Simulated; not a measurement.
The system is CuO2.

```
Cu O
1.0
     1.41261   -5.21075    0.00000
     1.41261    5.21075    0.00000
     0.00000    0.00000    4.34342
Cu O
2 4
Direct
  0.16725 0.83275 0.75000
  0.83275 0.16725 0.25000
  0.78897 0.21103 0.75000
  0.21103 0.78897 0.25000
  0.55149 0.44851 0.75000
  0.44851 0.55149 0.25000
```

The cell comes from a database or a generator and needn't be the stable form of this composition.

| Quantity | Value |
| --- | --- |
| Program | unnamed code |
| Task | relaxation of cell and atoms |
| Functional | PBEsol |
| Potentials or basis | built-in PAW |
| Cutoff | 420 eV (not typed: the program's choice for these potentials) |
| k mesh | 10 × 10 × 6 |
| Occupations | fermi-dirac, width 0.05 eV |
| Spin | no spin polarisation |

At the start: volume 10.66 Å³/atom.

Task: How do energy, volume and symmetry change on relaxing?

Result: It ends after 16 steps and the volume is 9.30 Å³/atom (-12.7 %); space group Cmcm (No. 63, to 0.05 Å).

The path:
```csv
step,energy change (eV),largest force (eV/Å),volume (Å³)
1,0.0000,0.5173,63.94
2,-0.1238,0.2581,60.37
3,-0.1720,0.2093,56.26
4,-0.1703,0.0990,57.88
5,-0.1746,0.0748,57.51
6,-0.1767,0.0502,57.34
7,-0.1824,0.0204,56.71
8,-0.1830,0.0089,56.66
9,-0.1829,0.0076,56.67
10,-0.1829,0.0007,56.67
11,-0.1607,0.0025,56.67
12,-0.1677,0.0068,55.78
13,-0.1671,0.0071,55.92
14,-0.1628,0.0069,55.92
15,-0.1635,0.0034,55.81
16,-0.1629,0.0035,55.81
```

Final structure:
```xyz
6
Lattice="1.4129 -4.8424 0.0000 1.4129 4.8424 0.0000 0.0000 0.0000 4.0786" Properties=species:S:1:pos:R:3 pbc="T T T"
Cu    1.4129    3.2999    3.0589
Cu    1.4129   -3.2999    1.0196
O     1.4129   -2.8143    3.0589
O     1.4129    2.8143    1.0196
O     1.4129   -0.3153    3.0589
O     1.4129    0.3153    1.0196
```

Caveat: the plane-wave basis is chosen anew once the cell has moved, so the energies of steps on either side of that aren't comparable; the pressure holds a Pulay correction of +1.0 GPa for the finite cutoff; the run has no spin polarisation; the PAW data sets come from PBE, with cores solved anew for the run's functional, which leaves a small shift of forces and pressure.

Run time: a run of the PBEsol cell relaxation behind this (6 atoms in its input) took 4.2 min (wall time) on one thread of Intel Xeon at 2.3 GHz, with a peak memory of 0.57 GiB. Launch command: `dft run input.yaml --threads 1 --pin off --max-ram 3584MiB --backend cpu --events-out ev --progress --plain --runs-dir out`. The host was shared, and the program was a development build.
